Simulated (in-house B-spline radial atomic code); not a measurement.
# Lr⁸⁶⁺: binding energies from hole states

How much more does a second hole in Lr⁸⁶⁺ cost because of the first?

Program: in-house B-spline radial atomic code version 1. Level of theory: Dirac-Hartree-Fock, average of configuration, Fermi nucleus, basis-set limit. These are calculated values, not measurements, unless marked.

## Step 1: The system

```
element       : lawrencium (Z = 103)
charge        : +86
electrons     : 17
configuration : [Ne] 3s2 3p5
Hamiltonian   : Dirac-Coulomb
nucleus       : Fermi, rms radius 5.947 fm
```

Outer shells as boxes (Hund's rule):

[Ne] 3s2 3p5
```
[Ne] core
3s [↑↓]
3p [↑↓][↑↓][↑ ]
```

The boxes draw the filling by Hund's rule, which heavy ions in jj coupling don't follow; these runs average over all states of the configuration.

Input settings:

```ini
Z = 103
electrons = 17.0
configuration = [Ne] 3s2 3p5
hamiltonian = dirac
method = hf
spin_polarised = False
nucleus = fermi
rms_radius = 5.946506266393366
mass_number = 266
atomic_mass = 266.119874
speed_of_light = 137.035999084
```

This reference run was done before. Its total energy is -27578.956881 hartree, and its levels are (the highest eight at most):

```csv
orbital,occupation,energy (eV),<r> (bohr)
1s1/2,2,-162630.7,0.01143
2s1/2,2,-38478.9,0.04663
2p1/2,2,-37577.9,0.03707
2p3/2,4,-30624.2,0.04857
3s1/2,2,-15151.8,0.1169
3p1/2,1.66667,-14800.5,0.1084
3p3/2,3.33333,-12923.6,0.1259
```

Single holes known from earlier runs (ΔSCF): 1s 162585.6 eV, 2s 38469.5 eV, 2p1/2 37564.4 eV, 2p3/2 30615.9 eV, 3s 15150.6 eV, 3p 13548.1 eV.

## Step 2: The 2s and 3p holes

Changes to the settings of step 1:

```diff
@@ -1,4 +1,4 @@
 Z = 103
-electrons = 17.0
-configuration = [Ne] 3s2 3p5
+electrons = 15.0
+configuration = 1s2 2s1 2p6 3s2 3p4
 hamiltonian = dirac
```

The program writes no log. Results of the run, from its result record (rounded, main fields):

```text
status: converged
scf [iteration, energy, orbital gradient]:
  - [1, -25600.9322524, 22.8]
  - [2, -25657.6544082, 0.785]
  - [3, -25657.7004689, 0.38]
  - [4, -25657.7112505, 0.184]
  - [5, -25657.7145404, 0.00604]
  - [6, -25657.714544, 6.62e-06]
  - [7, -25657.714544, 5.72e-08]
energy [hartree]: {"total": -25657.714544, "kinetic": 35928.1965578, "nuclear": -63141.7902936, "coulomb": 1776.27338865, "exact_exchange": -220.394196862}
breit [hartree]: {"gaunt": 46.77593, "retardation": -4.139884, "frequency_dependence": -1.586513}
qed [hartree]: {"self_energy": 51.82896, "uehling": -15.76262, "wichmann_kroll": 0.9436022}
recoil [hartree]: 0.03416153
total_with_corrections [hartree]: -25579.6209132
orbitals [hartree, bohr; first row names the columns]:
  - ["name", "occ", "eps", "<r>"]
  - ["1s1/2", 2.0, -6014.0433, 0.011425]
  - ["2s1/2", 1.0, -1442.6896, 0.046549]
  - ["2p1/2", 2.0, -1410.037, 0.036879]
  - ["2p3/2", 4.0, -1151.4848, 0.048303]
  - ["3s1/2", 2.0, -572.97359, 0.11585]
  - ["3p1/2", 1.3333, -561.89389, 0.10718]
  - ["3p3/2", 2.6667, -491.21516, 0.12446]
sum_r [bohr^k]: {"-1": 613.3837, "1": 1.042875, "2": 0.1149311}
energy_minus_base [hartree]: 1921.24234
energy_minus_base_with_corrections [hartree]: 1914.23422
```

Run time: 0.34 s. Hardware: 1 thread, shared host.

energy_minus_base is the energy less that of the reference run.

## Step 3: The 2p3/2 and 2p1/2 holes

In configurations, a minus sign after the shell means j = l − 1/2 and a plus sign j = l + 1/2; the count of electrons follows.

Changes to the settings of step 2:

```diff
@@ -2,3 +2,3 @@
 electrons = 15.0
-configuration = 1s2 2s1 2p6 3s2 3p4
+configuration = 1s2 2s2 2p-1 2p+3 3s2 3p5
 hamiltonian = dirac
```

Result record:

```text
status: converged
scf [iteration, energy, orbital gradient]:
  - [1, -25000.3421182, 18.7]
  - [2, -25053.7897991, 0.792]
  - [3, -25053.8159813, 0.385]
  - [4, -25053.82221, 0.187]
  - [5, -25053.8241502, 0.00519]
  - [6, -25053.8241515, 1.08e-05]
  - [7, -25053.8241515, 1.61e-07]
energy [hartree]: {"total": -25053.8241515, "kinetic": 35403.0959766, "nuclear": -61890.6473069, "coulomb": 1638.73299783, "exact_exchange": -205.005819035}
breit [hartree]: {"gaunt": 42.15476, "retardation": -3.674231, "frequency_dependence": -1.296953}
qed [hartree]: {"self_energy": 54.70415, "uehling": -16.7402, "wichmann_kroll": 0.9938348}
recoil [hartree]: 0.03716154
total_with_corrections [hartree]: -24977.6456296
orbitals [hartree, bohr; first row names the columns]:
  - ["name", "occ", "eps", "<r>"]
  - ["1s1/2", 2.0, -6033.7548, 0.011413]
  - ["2s1/2", 2.0, -1449.8346, 0.046311]
  - ["2p1/2", 1.0, -1424.6239, 0.036869]
  - ["2p3/2", 3.0, -1162.6114, 0.048354]
  - ["3s1/2", 2.0, -576.60458, 0.11539]
  - ["3p1/2", 1.6667, -564.87035, 0.10656]
  - ["3p3/2", 3.3333, -493.74009, 0.1236]
sum_r [bohr^k]: {"-1": 601.2628, "1": 1.117777, "2": 0.1283041}
energy_minus_base [hartree]: 2525.13273
energy_minus_base_with_corrections [hartree]: 2516.2095
```

It took 0.35 s on 1 thread, shared host.

## Step 4: The 3s and 3p holes

Changes to the settings of step 3:

```diff
@@ -2,3 +2,3 @@
 electrons = 15.0
-configuration = 1s2 2s2 2p-1 2p+3 3s2 3p5
+configuration = 1s2 2s2 2p6 3s1 3p4
 hamiltonian = dirac
```

Result record:

```text
status: converged
scf [iteration, energy, orbital gradient]:
  - [1, -26462.1572849, 22.1]
  - [2, -26517.4768985, 0.665]
  - [3, -26517.5368526, 0.319]
  - [4, -26517.5507328, 0.154]
  - [5, -26517.5549053, 0.00598]
  - [6, -26517.5549114, 3.79e-06]
  - [7, -26517.5549114, 1.84e-08]
energy [hartree]: {"total": -26517.5549114, "kinetic": 37395.4246272, "nuclear": -65566.5829119, "coulomb": 1895.56784848, "exact_exchange": -241.964475198}
breit [hartree]: {"gaunt": 49.49611, "retardation": -4.354309, "frequency_dependence": -1.553852}
qed [hartree]: {"self_energy": 54.54211, "uehling": -16.60488, "wichmann_kroll": 0.9907445}
recoil [hartree]: 0.03557564
total_with_corrections [hartree]: -26435.0034073
orbitals [hartree, bohr; first row names the columns]:
  - ["name", "occ", "eps", "<r>"]
  - ["1s1/2", 2.0, -5999.6521, 0.011425]
  - ["2s1/2", 2.0, -1433.063, 0.0466]
  - ["2p1/2", 2.0, -1401.0046, 0.03701]
  - ["2p3/2", 4.0, -1144.4682, 0.048466]
  - ["3s1/2", 1.0, -571.21897, 0.11625]
  - ["3p1/2", 1.3333, -558.49734, 0.10766]
  - ["3p3/2", 2.6667, -488.534, 0.12503]
sum_r [bohr^k]: {"-1": 636.9461, "1": 0.9771426, "2": 0.1028632}
energy_minus_base [hartree]: 1061.40197
energy_minus_base_with_corrections [hartree]: 1058.85172
```

It took 0.35 s on 1 thread, shared host.

## Step 5: The 1s and 3p holes

Changes to the settings of step 4:

```diff
@@ -2,3 +2,3 @@
 electrons = 15.0
-configuration = 1s2 2s2 2p6 3s1 3p4
+configuration = 1s1 2s2 2p6 3s2 3p4
 hamiltonian = dirac
```

Result record:

```text
status: converged
scf [iteration, energy, orbital gradient]:
  - [1, -21021.4480603, 24.8]
  - [2, -21094.5128872, 0.951]
  - [3, -21094.5845139, 0.458]
  - [4, -21094.6011908, 0.221]
  - [5, -21094.6062421, 0.00804]
  - [6, -21094.6062485, 1.1e-05]
  - [7, -21094.6062485, 6.4e-08]
energy [hartree]: {"total": -21094.6062485, "kinetic": 29388.9233813, "nuclear": -51906.9986961, "coulomb": 1585.76397078, "exact_exchange": -162.294904455}
breit [hartree]: {"gaunt": 21.62768, "retardation": -2.49774, "frequency_dependence": -0.7999708}
qed [hartree]: {"self_energy": 35.23137, "uehling": -10.45969, "wichmann_kroll": 0.622221}
recoil [hartree]: 0.03258723
total_with_corrections [hartree]: -21050.8497963
orbitals [hartree, bohr; first row names the columns]:
  - ["name", "occ", "eps", "<r>"]
  - ["1s1/2", 1.0, -6069.9865, 0.011406]
  - ["2s1/2", 2.0, -1449.7847, 0.046197]
  - ["2p1/2", 2.0, -1424.3383, 0.036532]
  - ["2p3/2", 4.0, -1158.8929, 0.048032]
  - ["3s1/2", 2.0, -575.21281, 0.1155]
  - ["3p1/2", 1.3333, -564.73844, 0.10661]
  - ["3p3/2", 2.6667, -492.72112, 0.12407]
sum_r [bohr^k]: {"-1": 504.1905, "1": 1.07301, "2": 0.1164249}
energy_minus_base [hartree]: 6484.35063
energy_minus_base_with_corrections [hartree]: 6443.00533
```

Run time: 0.35 s. Hardware: 1 thread, shared host.

## Step 6: The 1s and 1s holes

Changes to the settings of step 5:

```diff
@@ -2,3 +2,3 @@
 electrons = 15.0
-configuration = 1s1 2s2 2p6 3s2 3p4
+configuration = 2s2 2p6 3s2 3p5
 hamiltonian = dirac
```

Result record:

```text
status: converged
scf [iteration, energy, orbital gradient]:
  - [1, -15453.9573109, 28.0]
  - [2, -15547.082464, 0.841]
  - [3, -15547.1686407, 0.405]
  - [4, -15547.1887384, 0.195]
  - [5, -15547.1948429, 0.00709]
  - [6, -15547.1948501, 1.18e-05]
  - [7, -15547.1948501, 4.96e-08]
energy [hartree]: {"total": -15547.1948501, "kinetic": 21050.0635271, "nuclear": -37855.273538, "coulomb": 1421.97915367, "exact_exchange": -163.963992968}
breit [hartree]: {"gaunt": 10.5985, "retardation": -0.4745441, "frequency_dependence": -0.0102038}
qed [hartree]: {"self_energy": 14.7792, "uehling": -3.906844, "wichmann_kroll": 0.2319015}
recoil [hartree]: 0.02965428
total_with_corrections [hartree]: -15525.9471819
orbitals [hartree, bohr; first row names the columns]:
  - ["name", "occ", "eps", "<r>"]
  - ["2s1/2", 2.0, -1466.2887, 0.045869]
  - ["2p1/2", 2.0, -1448.1544, 0.03606]
  - ["2p3/2", 4.0, -1173.5317, 0.047604]
  - ["3s1/2", 2.0, -580.10758, 0.11471]
  - ["3p1/2", 1.6667, -570.68917, 0.10556]
  - ["3p3/2", 3.3333, -496.44088, 0.12318]
sum_r [bohr^k]: {"-1": 367.6172, "1": 1.170211, "2": 0.1305744}
energy_minus_base [hartree]: 12031.762
energy_minus_base_with_corrections [hartree]: 11967.9079
```

Wall time 0.31 s (1 thread, shared host).

## Step 7: Results

| two holes | ΔSCF (eV) | less the two single holes (eV) |
| --- | --- | --- |
| 2s and 3p | 52279.7 | 262.12 |
| 2p3/2 and 2p1/2 | 68712.4 | 532.02 |
| 3s and 3p | 28882.2 | 183.48 |
| 1s and 3p | 176448.2 | 314.51 |
| 1s and 1s | 327400.9 | 2229.80 |

**Reading.** Two holes cost more than the sum of each, because the second electron leaves a more charged ion. The excess runs from 183.5 eV (3s and 3p) to 2229.8 eV (1s and 1s); it tends to be largest where both holes are compact. Two partly filled shells share a symmetry and can mix in the average, which may lower the energy, in these hole states: 2p3/2 and 2p1/2; 2p1/2; 2p3/2. Values are for the free ion, measured from the vacuum level.
